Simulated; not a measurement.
**Sr2NCl: LAPW beside PAW**

Does the method matter for Sr2NCl? The same cell, functional and mesh are run with full-potential LAPW, frozen-core PAW and datasets made for this crystal.

Method: DFT PBE, scalar-relativistic.

### Step 1. The starting structure

It takes space group R-3m (No. 166, trigonal). Conventional cell: a = 3.889 Å, b = 3.889 Å, c = 20.898 Å, α = 90.00°, β = 90.00°, γ = 120.00°. Sr (site symmetry 3m) has 3 N at 2.61 Å and 3 Cl at 3.10 Å as nearest neighbours. Around N (site symmetry -3m) lie 6 Sr at 2.61 Å. Cl (site symmetry -3m) is surrounded by 6 Sr at 3.10 Å.

Structure file:

```
Sr N Cl
1.0
     1.94430    1.12254    6.96590
    -1.94430    1.12254    6.96590
     0.00000   -2.24508    6.96590
Sr N Cl
2 1 1
Direct
  0.23080 0.23080 0.23080
  0.76920 0.76920 0.76920
  0.50000 0.50000 0.50000
  0.00000 0.00000 0.00000
```

The cell is a deposited one (Crystallography Open Database entry 1528370); the temperature and pressure of the measurement aren't taken into account, and nothing was relaxed.

Atoms are numbered in the order of the input: Sr1, Sr2, N3, Cl4.

### Step 2. Full-potential LAPW

Input file input.yaml:

```yaml
crystal:
  lattice:
    - [1.9442986176, 1.1225413302, 6.9659]
    - [-1.9442986176, 1.1225413302, 6.9659]
    - [0.0, -2.2450826605, 6.9659]
  atoms:
    - { symbol: Sr, position: [0.2308, 0.2308, 0.2308] }
    - { symbol: Sr, position: [0.7692, 0.7692, 0.7692] }
    - { symbol: "N", position: [0.5, 0.5, 0.5] }
    - { symbol: Cl, position: [0.0, 0.0, 0.0] }
kpoints:
  mp_grid: { grid: [9, 9, 9] }
  band_path:
    path:
      - [0.0, 0.0, 0.0]
      - [0.5, 0.5, 0.5]
      - [0.8160208667, 0.1839791333, 0.5]
      - [0.5, -0.1839791333, 0.1839791333]
      - [0.5, 0.0, 0.0]
      - [0.0, 0.0, 0.0]
      - [0.3419895667, -0.3419895667, 0.0]
      - [0.6580104333, 0.0, 0.3419895667]
      - [0.5, 0.0, 0.5]
    npoints: 14
scf:
  occupations: { method: fermi_dirac, width: 0.02 }
hamiltonian:
  xc: pbe
  pseudopotentials: { kind: all_electron, lapw: { basis_error: 0.001 } }
output:
  forces: true
  stress: true
  eigenvalues: true
  populations: true
  dos: { projected: true, de: 0.2, e_range: [-14, 8] }
```

On the command line:

```
$ dft run input.yaml --threads 1 --pin off --max-ram 4096MiB --backend cpu --events-out ev --progress --plain --runs-dir out
```

Log:

```text
Sr: projections on atomic orbitals take those of the free atom 1s2 2s2 2p6 3s2 3p6 3d10 4s2 4p6 5s2, of charge +0.00 (hamiltonian.pseudopotentials.projection_atoms)
N: projections on atomic orbitals take those of the free atom 1s2 2s2 2p3, of charge +0.00 (hamiltonian.pseudopotentials.projection_atoms)
Cl: projections on atomic orbitals take those of the free atom 1s2 2s2 2p6 3s2 3p5, of charge +0.00 (hamiltonian.pseudopotentials.projection_atoms)
LAPW: plane waves up to 7.273 Å⁻¹, error target 1.0e-3 eV per atom; small_component_spin mean_spin; N in spheres of 1.244 Å, 5 of its electrons in bands, Dirac shells []; Cl in spheres of 1.371 Å, 15 of its electrons in bands, Dirac shells []; Sr in spheres of 1.371 Å, 28 of its electrons in bands, Dirac shells []
Engine: dft
Pseudopotentials: kind: all_electron
Pseudopotential: Sr, LAPW, valence charge 28, Koelling and Harmon's equation, gaussian nucleus
Pseudopotential: N, LAPW, valence charge 5, Koelling and Harmon's equation, gaussian nucleus
Pseudopotential: Cl, LAPW, valence charge 15, Koelling and Harmon's equation, gaussian nucleus
Functional definition: PBE
  parameter kappa = 0.804
  parameter beta = 0.06672455060314922
  exchange = pbe_x(kappa = kappa, mu = beta*pi^2/3)
  correlation = pbe_c(beta = beta)
Crystal: 4 atoms, lattice volume = 91.221 Å³
Basis set: ecut = 201.52604057141954 eV, 611 PW (Γ), FFT grids on a1−a3, a2−a3, a3, exchange–correlation at level 2
Bands: 46, of which v1, the nominal top of the filled ones, is band 38 counted from 1 (37 counted from 0)
Symmetry: 12 space group operations
Space group: R-3m (ITA 166), of the structure as read, at distance tolerance 4.5e-5 Å
k-points: 85 of 729
Non-local potential: Sr, projectors of the file, none
Non-local potential: N, projectors of the file, none
Non-local potential: Cl, projectors of the file, none
Initial density: superposition of atomic densities (chi_scale 0.1, normalization cell, long waves kept (reshape's long-wave potential 0.53 eV rms))
Initial wavefunctions: plane waves of lowest kinetic energy (no species holds an atomic orbital)
Functional: x = pbe(κ = 0.804, μ = 0.2195149727645171), c = pbe(β = 0.06672455060314922)
iter 1 solved again at ethr=1.47e-2 eV; its pass at ethr=1.00e-1 eV (dr2=1.12e1 eV) is discarded
SCF iter   1: F=—  HF=-187097.012200 eV  |F-HF|=—  |Δ(HF+E_count)|=         —  Δρ=6.71e-2  dr2=1.12e1  ethr=1.47e-2  ⟨swp⟩=2.0  Hψ=23759  notcnv=0
preconditioner: auto → Resta (q_TF=auto, 2.647 Å⁻¹)  ε∞=2.7  [insulator: Δε(μ)=3.987 eV  Ē_g=15.592 eV  σ=0.020 eV  W_gap=1.00  n_scr=28 (ndim 8)  ℏωp=20.6 eV  f_vac=0.003  D(μ)=0.00/eV (n_scr^D=0)  ε∞_Penn≈2.7]
iter 2 solved again at ethr=1.35e-3 eV; its pass at ethr=1.47e-2 eV (dr2=1.02e0 eV) is discarded
SCF iter   2: F=—  HF=-187093.789449 eV  |F-HF|=—  |Δ(HF+E_count)|=    3.22e0  Δρ=2.98e-2  dr2=1.02e0  ethr=1.35e-3  ⟨swp⟩=2.0  Hψ=19665  notcnv=0
SCF iter   3: F=—  HF=-187092.338420 eV  |F-HF|=—  |Δ(HF+E_count)|=    1.45e0  Δρ=2.08e-2  dr2=1.33e0  ethr=1.35e-3  ⟨swp⟩=3.0  Hψ=11519  notcnv=0
SCF iter   4: F=—  HF=-187092.272773 eV  |F-HF|=—  |Δ(HF+E_count)|=         —  Δρ=1.70e-2  dr2=6.27e-1  ethr=1.35e-3  ⟨swp⟩=3.7  Hψ=11978  notcnv=0
the basis was enlarged: its passes take 520.5 KiB over the memory plan, 1 of 1 planned eigensolver slots
SCF iter   5: F=—  HF=-187092.105673 eV  |F-HF|=—  |Δ(HF+E_count)|=   1.67e-1  Δρ=8.27e-3  dr2=1.46e-1  ethr=8.26e-4  ⟨swp⟩=2.1  Hψ=10331  notcnv=0
SCF iter   6: F=—  HF=-187092.060415 eV  |F-HF|=—  |Δ(HF+E_count)|=   4.53e-2  Δρ=9.23e-4  dr2=1.13e-3  ethr=1.92e-4  ⟨swp⟩=3.0  Hψ=12277  notcnv=0
SCF iter   7: F=—  HF=-187092.060123 eV  |F-HF|=—  |Δ(HF+E_count)|=   2.91e-4  Δρ=2.84e-4  dr2=1.40e-4  ethr=1.49e-6  ⟨swp⟩=3.0  Hψ=11597  notcnv=0
SCF iter   8: F=—  HF=-187092.060241 eV  |F-HF|=—  |Δ(HF+E_count)|=   1.18e-4  Δρ=1.46e-4  dr2=5.11e-5  ethr=1.84e-7  ⟨swp⟩=3.0  Hψ=11718  notcnv=0
SCF iter   9: F=—  HF=-187092.060214 eV  |F-HF|=—  |Δ(HF+E_count)|=   2.74e-5  Δρ=3.64e-5  dr2=3.55e-6  ethr=6.72e-8  ⟨swp⟩=2.2  Hψ=11234  notcnv=0
SCF iter  10: F=-187092.060213 eV  HF=-187092.060213 eV  |F-HF|=5.17e-8  |Δ(HF+E_count)|=   4.71e-7  Δρ=7.51e-6  dr2=9.91e-8  ethr=4.68e-9  ⟨swp⟩=2.9  Hψ=11359  notcnv=0
SCF 1 converged in 10 iterations: F = -187092.060213 eV  dr2 = 9.91e-8
NSCF: frozen V_eff on 113 k-points
SCF converged after 10 iterations
Free energy (F): -187092.060213 eV
Harris-Foulkes:  -187092.060213 eV  (|F-HF|=5.17e-8)
Internal energy: -187092.060213 eV  (E = F + TS)
E sigma→0 (E₀):  -187092.060213 eV
Fermi energy:    9.900252 eV
--- Per-component energies (eV) ---
  E_band       = -8046.698806
  E_kinetic    = 192289.200547
  E_xc         = -6684.399305
  E_electrostatic = -372696.861455  (all electrons and nuclei)
  E_smearing   = -0.000000  (= −TS)
  E_closure    = 0.000000  (closes the sum)
  E_atoms      = -187072.950120  (free atoms, spherical and without spin; not in F)
  Σ components = -187092.060213   (vs F -187092.060213, Δ=0.00e0)
  Basis errors (estimates in eV, not in F): energy 4.4e-4 per atom: plane waves 4.0e-4 (2.2e-4 summed), levels above the bands 1.5e-117, relativity 2.6e-8, radial functions 3.5e-5, core shells 9.3e-7; eigenvalues (radial functions only) 1.1e-5; not estimated: angular momenta, meshes, grids; target (lapw.basis_error) 1.0e-3; muffin-tin radii N 1.244 Å, Cl 1.371 Å, Sr 1.371 Å
--- Forces (eV/Å), atoms counted from 1 ---
  atom   1  Sr     0.00000000     0.00000000    -0.07315106
  atom   2  Sr     0.00000000    -0.00000000     0.07315106
  atom   3  N      0.00000000    -0.00000000     0.00000000
  atom   4  Cl     0.00000000     0.00000000     0.00000000
  max |Σ_I F_I| component: 1.05e-30 eV/Å
--- Stress (GPa, compression-positive) ---
        1.128588       0.000000       0.000000
        0.000000       1.128588      -0.000000
        0.000000      -0.000000       1.864028
  P = ⅓ Tr σ = 1.3737 GPa (13.737 kbar)
--- Band table (eV; the first three rows and the last of 85) ---
  k-point 0: bands = ["-317.4503", "-317.4503", "-239.8241", "-239.8241", "-239.8176", "-239.8176", "-239.8176", "-239.8176", "-238.2390", "-177.1561", "-177.1427", "-177.1427", "-111.7667", "-111.7667", "-111.7636", "-111.7636", "-111.7636", "-111.7636", "-111.7581", "-111.7581", "-111.7581", "-111.7581", "-24.9600", "-24.8675", "-8.1602", "-6.8408", "-6.8408", "-6.8292", "-6.7741", "-6.7470", "-6.7470", "-1.4884", "3.8845", "5.0150", "5.0150", "8.0460", "8.7644", "8.7644", "11.0121", "12.5058", "13.2403", "13.2403", "14.0745", "14.4938", "14.4938", "15.0029"]
  k-point 1: bands = ["-317.4503", "-317.4503", "-239.8241", "-239.8241", "-239.8176", "-239.8176", "-239.8176", "-239.8176", "-238.2390", "-177.1561", "-177.1427", "-177.1427", "-111.7667", "-111.7667", "-111.7636", "-111.7636", "-111.7636", "-111.7636", "-111.7581", "-111.7581", "-111.7581", "-111.7581", "-24.9530", "-24.8655", "-8.1027", "-7.0426", "-6.9422", "-6.8625", "-6.7900", "-6.7505", "-6.5489", "-1.4684", "3.9327", "4.8298", "4.9803", "8.1076", "8.5495", "8.7801", "11.4922", "12.6485", "12.9436", "13.5062", "13.9459", "14.4476", "14.5412", "15.1552"]
  k-point 2: bands = ["-317.4503", "-317.4503", "-239.8241", "-239.8241", "-239.8176", "-239.8176", "-239.8176", "-239.8176", "-238.2390", "-177.1561", "-177.1427", "-177.1427", "-111.7667", "-111.7667", "-111.7636", "-111.7636", "-111.7636", "-111.7636", "-111.7581", "-111.7581", "-111.7581", "-111.7581", "-24.9345", "-24.8614", "-7.9508", "-7.3079", "-7.1101", "-6.9118", "-6.7958", "-6.7641", "-6.4489", "-1.4171", "4.0256", "4.3824", "4.8935", "8.2468", "8.3752", "8.8192", "12.1367", "12.3294", "13.4012", "13.7623", "14.0628", "14.1987", "14.7189", "15.7135"]
  k-point 84: bands = ["-317.4503", "-317.4503", "-239.8241", "-239.8241", "-239.8176", "-239.8176", "-239.8176", "-239.8176", "-238.2390", "-177.1561", "-177.1427", "-177.1427", "-111.7667", "-111.7667", "-111.7636", "-111.7636", "-111.7636", "-111.7636", "-111.7581", "-111.7581", "-111.7581", "-111.7581", "-24.9507", "-24.8679", "-7.9188", "-7.5035", "-6.8762", "-6.8639", "-6.7961", "-6.7490", "-6.3103", "-1.4985", "3.9908", "4.8232", "4.9909", "7.7502", "8.6380", "8.7137", "12.0656", "12.8448", "13.1226", "13.6344", "13.8161", "14.1037", "14.9606", "15.0978"]
--- Löwdin populations: 4 sites ---
  site symbol       q [e]
     0     Sr     36.4383
     1     Sr     36.4383
     2      N      8.7442
     3     Cl     17.7035
  spilling = 0.006758 (of n_electrons = 100.000000)
```

Run time: 92 s. Hardware: 1 thread of Arm Neoverse V1, shared host; peak memory 0.67 GiB.

Result: pressure 1.37 GPa; gap 1.85 eV, direct at F; largest force 0.073 eV/Å.

At the corners of the path (eV, zero at the valence-band top):

```tsv
point	band 35	band 36	band 37	band 38	band 39	band 40	band 41
Γ	-3.92	-0.89	-0.17	-0.17	2.08	3.57	4.31
T	-3.90	-1.37	-0.27	-0.27	3.05	3.90	4.56
H2	-4.71	-0.48	-0.37	-0.05	3.54	3.63	4.66
H0	-4.71	-0.48	-0.37	-0.05	3.54	3.63	4.66
L	-4.21	-1.08	-0.06	-0.06	2.69	3.64	4.72
Γ	-3.92	-0.89	-0.17	-0.17	2.08	3.57	4.31
S0	-4.71	-0.44	-0.40	-0.05	3.55	3.77	4.48
S2	-4.71	-0.44	-0.40	-0.05	3.55	3.77	4.48
F	-4.23	-0.78	-0.02	0.00	1.85	4.05	5.31
```

(Part 1 of 2 ends here.)
